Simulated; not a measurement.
**ZrIr3: response to strain**

Aim: deform ZrIr3 (equal xx and yy strain of -1 %) and compute stress, forces and field gradients with LAPW, PAW and all-electron datasets made for the crystal.

Method: DFT LDA, scalar-relativistic.

**1. The system as given**

The structure is cubic, space group Pm-3m (No. 221). Conventional cell: a = 3.940 Å, b = 3.940 Å, c = 3.940 Å, α = 90.00°, β = 90.00°, γ = 90.00°. Zr (site symmetry m-3m) has 12 Ir at 2.79 Å in its first shell of neighbours. Ir (site symmetry 4/mmm) is surrounded by 4 Zr at 2.79 Å and 8 Ir at 2.79 Å.

As a file:

```
CELL_PARAMETERS angstrom
3.94000 0.00000 0.00000
0.00000 3.94000 0.00000
0.00000 0.00000 3.94000
ATOMIC_POSITIONS crystal
Zr 0.00000 0.00000 0.00000
Ir 0.00000 0.50000 0.50000
Ir 0.50000 0.00000 0.50000
Ir 0.50000 0.50000 0.00000
```

Atoms are numbered in the order of the input: Zr1, Ir2, Ir3, Ir4.

**2. After the deformation**

Space group Pm-3m before, P4/mmm after.

**3. LAPW, all electrons**

Contents of input.yaml:

```yaml
crystal:
  lattice:
    - [3.9006, 0.0, 0.0]
    - [0.0, 3.9006, 0.0]
    - [0.0, 0.0, 3.94]
  atoms:
    - { symbol: Zr, position: [0.0, 0.0, 0.0] }
    - { symbol: Ir, position: [0.0, 0.5, 0.5] }
    - { symbol: Ir, position: [0.5, 0.0, 0.5] }
    - { symbol: Ir, position: [0.5, 0.5, 0.0] }
kpoints:
  mp_grid: { grid: [9, 9, 9] }
  band_path:
    path:
      - [0.0, 0.0, 0.0]
      - [0.0, 0.5, 0.0]
      - [0.5, 0.5, 0.0]
      - [0.0, 0.0, 0.0]
      - [0.0, 0.0, 0.5]
      - [0.0, 0.5, 0.5]
      - [0.5, 0.5, 0.5]
      - [0.0, 0.0, 0.5]
      - [0.0, 0.5, 0.0]
    npoints: 5
scf:
  occupations: { method: fermi_dirac, width: 0.03 }
hamiltonian:
  xc: lda
  pseudopotentials: { kind: all_electron, lapw: { basis_error: 0.001 } }
output:
  forces: true
  stress: true
  eigenvalues: true
```

Launch:

```bash
> dft run input.yaml --threads 1 --pin off --max-ram 4096MiB --backend cpu --events-out ev --progress --plain --runs-dir out
```

Log (excerpt; [...] marks lines left out):

```text
LAPW: plane waves up to 8.451 Å⁻¹, error target 1.0e-3 eV per atom; small_component_spin mean_spin; Zr in spheres of 1.379 Å, 28 of its electrons in bands, Dirac shells []; Ir in spheres of 1.379 Å, 41 of its electrons in bands, Dirac shells []
[...]
Pseudopotentials: kind: all_electron
Pseudopotential: Zr, LAPW, valence charge 28, Koelling and Harmon's equation, gaussian nucleus
Pseudopotential: Ir, LAPW, valence charge 41, Koelling and Harmon's equation, gaussian nucleus
Functional definition: SPW92
[...]
Crystal: 4 atoms, lattice volume = 59.946 Å³
Basis set: ecut = 272.13081361849413 eV, 619 PW (Γ), exchange–correlation at level 2
Bands: 91, of which v1, the nominal top of the filled ones, is band 76 counted from 1 (75 counted from 0)
Symmetry: 16 space group operations
Space group: P4/mmm (ITA 123), of the structure as read, at distance tolerance 3.9e-5 Å
k-points: 75 of 729
[...]
SCF iter   1: F=—  HF=-1552087.129311 eV  |F-HF|=—  |Δ(HF+E_count)|=         —  Δρ=2.29e-2  dr2=2.80e-1  ethr=1.85e-4  ⟨swp⟩=3.0  Hψ=42243  notcnv=0
[...]
the basis was enlarged: its passes take 1.6 MiB over the memory plan, 1 of 1 planned eigensolver slots
[...]
SCF iter  13: F=-1552086.639265 eV  HF=-1552086.639265 eV  |F-HF|=4.75e-8  |Δ(HF+E_count)|=   6.66e-8  Δρ=6.71e-6  dr2=3.21e-8  ethr=6.84e-11  ⟨swp⟩=2.0  Hψ=20119  notcnv=0
[...]
NSCF: frozen V_eff on 41 k-points
SCF converged after 13 iterations
Free energy (F): -1552086.639265 eV
[...]
E sigma→0 (E₀):  -1552086.635487 eV
Entropy (-TS):   -0.007556 eV (-1.889 meV/atom)
Fermi energy:    27.909999 eV
[...]
--- Forces (eV/Å), atoms counted from 1 ---
  atom   1  Zr     0.00000000    -0.00000000     0.00000000
  atom   2  Ir     0.00000000     0.00000000     0.00000000
  atom   3  Ir    -0.00000000     0.00000000     0.00000000
  atom   4  Ir     0.00000000     0.00000000     0.00000000
[...]
--- Stress (GPa, compression-positive) ---
       -0.012169       0.000000       0.000000
        0.000000      -0.012169       0.000000
        0.000000       0.000000      -2.264020
  P = ⅓ Tr σ = -0.7628 GPa (-7.628 kbar)
--- Band table (eV; the first three rows and the last of 75) ---
[...]
```

It took 3.4 min on 1 thread of Arm Neoverse V2, shared host; peak memory 1.1 GiB.

This run gives: pressure -0.76 GPa; no gap.

**4. PAW on the default files**

Contents of input.yaml:

```yaml
crystal:
  lattice:
    - [3.9006, 0.0, 0.0]
    - [0.0, 3.9006, 0.0]
    - [0.0, 0.0, 3.94]
  atoms:
    - { symbol: Zr, position: [0.0, 0.0, 0.0] }
    - { symbol: Ir, position: [0.0, 0.5, 0.5] }
    - { symbol: Ir, position: [0.5, 0.0, 0.5] }
    - { symbol: Ir, position: [0.5, 0.5, 0.0] }
kpoints:
  mp_grid: { grid: [9, 9, 9] }
scf:
  occupations: { method: fermi_dirac, width: 0.03 }
hamiltonian:
  xc: lda
  pseudopotentials: { kind: paw }
output:
  forces: true
  stress: true
  eigenvalues: true
  efg: { contact_densities: true }
```

Launch:

```bash
> dft run input.yaml --threads 1 --pin off --max-ram 4096MiB --backend cpu --events-out ev --progress --plain --runs-dir out
```

Log (excerpt; [...] marks lines left out):

```text
Zr, Ir: output.efg is read without spin–orbit coupling, which moves field gradients at and beside such atoms by some per cent and up to a factor of two; PAW files take it under magnetization.noncollinear and magnetization.spin_orbit
[...]
Pseudopotentials: kind: paw
Pseudopotential: Zr, paw, valence charge 12, recommended cutoff 420 eV (normal)
Pseudopotential: Ir, paw, valence charge 17, recommended cutoff 420 eV (normal)
[... 1 set-up line as earlier in the session ...]
[...]
Crystal: 4 atoms, lattice volume = 59.946 Å³
Basis set: ecut = 420 eV, 1189 PW (Γ)
Bands: 38, of which v1, the nominal top of the filled ones, is band 32 counted from 1 (31 counted from 0)
[... 2 set-up lines as earlier in the session ...]
k-points: 75 of 729
[...]
--- Stress (GPa, compression-positive) ---
       -0.031165       0.000000       0.000000
        0.000000      -0.031165       0.000000
        0.000000       0.000000      -2.283238
  P = ⅓ Tr σ = -0.7819 GPa (-7.819 kbar)
--- PAW observables at the nuclei: V_zz in 10²¹ V/m², potentials from the cell's mean, atoms counted from 1 ---
  atom   1  Zr V_zz =    -0.005519   η = 0.0000   by run symmetry: allowed
            electrostatic potential = -5941.936441 V   contact ρ = 488389.956784 e/Å³
  atom   2  Ir V_zz =    -2.738941   η = 0.2481   by run symmetry: allowed
            electrostatic potential = -15795.548629 V   contact ρ = 11123823.068111 e/Å³
  atom   3  Ir V_zz =    -2.738941   η = 0.2481   by run symmetry: allowed
            electrostatic potential = -15795.548629 V   contact ρ = 11123823.068111 e/Å³
  atom   4  Ir V_zz =    -3.910122   η = 0.0000   by run symmetry: allowed
            electrostatic potential = -15795.551114 V   contact ρ = 11123824.221709 e/Å³
--- Band table (eV; the first three rows and the last of 75) ---
[...]
```

It took 8.7 s on 1 thread of Arm Neoverse V2, shared host; peak memory 0.47 GiB.

Read from it: pressure -0.78 GPa; no gap; Vzz Zr1 -0.01 (η = 0.00), Ir2 -2.74 (η = 0.25), Ir4 -3.91 (η = 0.00) (10²¹ V/m²).

**5. All-electron PAW on datasets made for the crystal**

input.yaml: that of step 4 with these lines changed.

```diff
@@ -16,3 +16,3 @@
   xc: lda
-  pseudopotentials: { kind: paw }
+  pseudopotentials: { kind: all_electron, datasets: crystal }
 output:
```

Launch:

```bash
> dft run input.yaml --threads 1 --pin off --max-ram 4096MiB --backend cpu --events-out ev --progress --plain --runs-dir out
```

Log (excerpt; [...] marks lines left out):

```text
[...]
band count auto-derived: 41 (N_el = 63.0; filled up to band 32; 38 by the electrons, moments and atoms)
Zr, Ir: output.efg is read without spin–orbit coupling, which moves field gradients at and beside such atoms by some per cent and up to a factor of two; PAW files take it under magnetization.noncollinear and magnetization.spin_orbit
[...]
[... 1 set-up line as earlier in the session ...]
Pseudopotential: Zr, paw, valence charge 12, recommended cutoff 260 eV (normal), Koelling and Harmon's equation, gaussian nucleus
Pseudopotential: Ir, paw, valence charge 17, recommended cutoff 260 eV (normal), Koelling and Harmon's equation, gaussian nucleus
[... 1 set-up line as earlier in the session ...]
[...]
Crystal: 4 atoms, lattice volume = 59.946 Å³
Basis set: ecut = 260 eV, 587 PW (Γ)
Bands: 41, of which v1, the nominal top of the filled ones, is band 32 counted from 1 (31 counted from 0)
[...]
--- Stress (GPa, compression-positive) ---
       -0.013779       0.000000       0.000000
        0.000000      -0.013779       0.000000
        0.000000       0.000000      -2.264910
  P = ⅓ Tr σ = -0.7642 GPa (-7.642 kbar)
--- PAW observables at the nuclei: V_zz in 10²¹ V/m², potentials from the cell's mean, atoms counted from 1 ---
  atom   1  Zr V_zz =    -0.007852   η = 0.0000   by run symmetry: allowed
            electrostatic potential = -5937.793382 V   contact ρ = 488446.802924 e/Å³
  atom   2  Ir V_zz =    -2.670414   η = 0.2431   by run symmetry: allowed
            electrostatic potential = -15789.116797 V   contact ρ = 11117246.772509 e/Å³
  atom   3  Ir V_zz =    -2.670414   η = 0.2431   by run symmetry: allowed
            electrostatic potential = -15789.116796 V   contact ρ = 11117246.772494 e/Å³
  atom   4  Ir V_zz =    -3.859113   η = -0.0000   by run symmetry: allowed
            electrostatic potential = -15789.117808 V   contact ρ = 11117247.929455 e/Å³
--- Band table (eV; the first three rows and the last of 75) ---
[...]
```

It took 42 s on 1 thread of Arm Neoverse V2, shared host; peak memory 1 GiB.

This run gives: pressure -0.76 GPa; no gap; Vzz Zr1 -0.01 (η = 0.00), Ir2 -2.67 (η = 0.24), Ir4 -3.86 (η = 0.00) (10²¹ V/m²).

**6. Side by side**

Stress (GPa, compression positive):

```csv
method,xx,yy,zz,yz,xz,xy
LAPW,-0.01,-0.01,-2.26,0.00,0.00,0.00
PAW,-0.03,-0.03,-2.28,0.00,0.00,0.00
crystal datasets,-0.01,-0.01,-2.26,0.00,0.00,0.00
```

| method | pressure (GPa) | Vzz Zr1 (10²¹ V/m²) | Vzz Ir2 (10²¹ V/m²) | Vzz Ir4 (10²¹ V/m²) | SCF cycles, by the record's count |
| --- | --- | --- | --- | --- | --- |
| LAPW | -0.76 | – | – | – | 13 |
| PAW | -0.78 | -0.01 | -2.74 | -3.91 | 6 |
| crystal datasets | -0.76 | -0.01 | -2.67 | -3.86 | 13 |

**7. Summary of results**

| quantity | value |
| --- | --- |
| pressure | LAPW -0.76, PAW -0.78, crystal datasets -0.76 GPa |
| largest shear or deviatoric stress (LAPW) | 1.50 GPa |

What this shows: The largest part of the stress beyond the pressure is 1.50 GPa in size, in the zz component; the atoms are carried along and not relaxed. No run of the undeformed cell stands beside it, so pressure and stress hold what the given cell had before the change, as far as its symmetry allows. PAW: stress within 0.02 GPa of LAPW. Crystal datasets: stress within 0.01 GPa of LAPW. Spin-orbit coupling is left out, though the cell holds Ir; in elements this heavy it can shift bands and gaps by tenths of an eV.
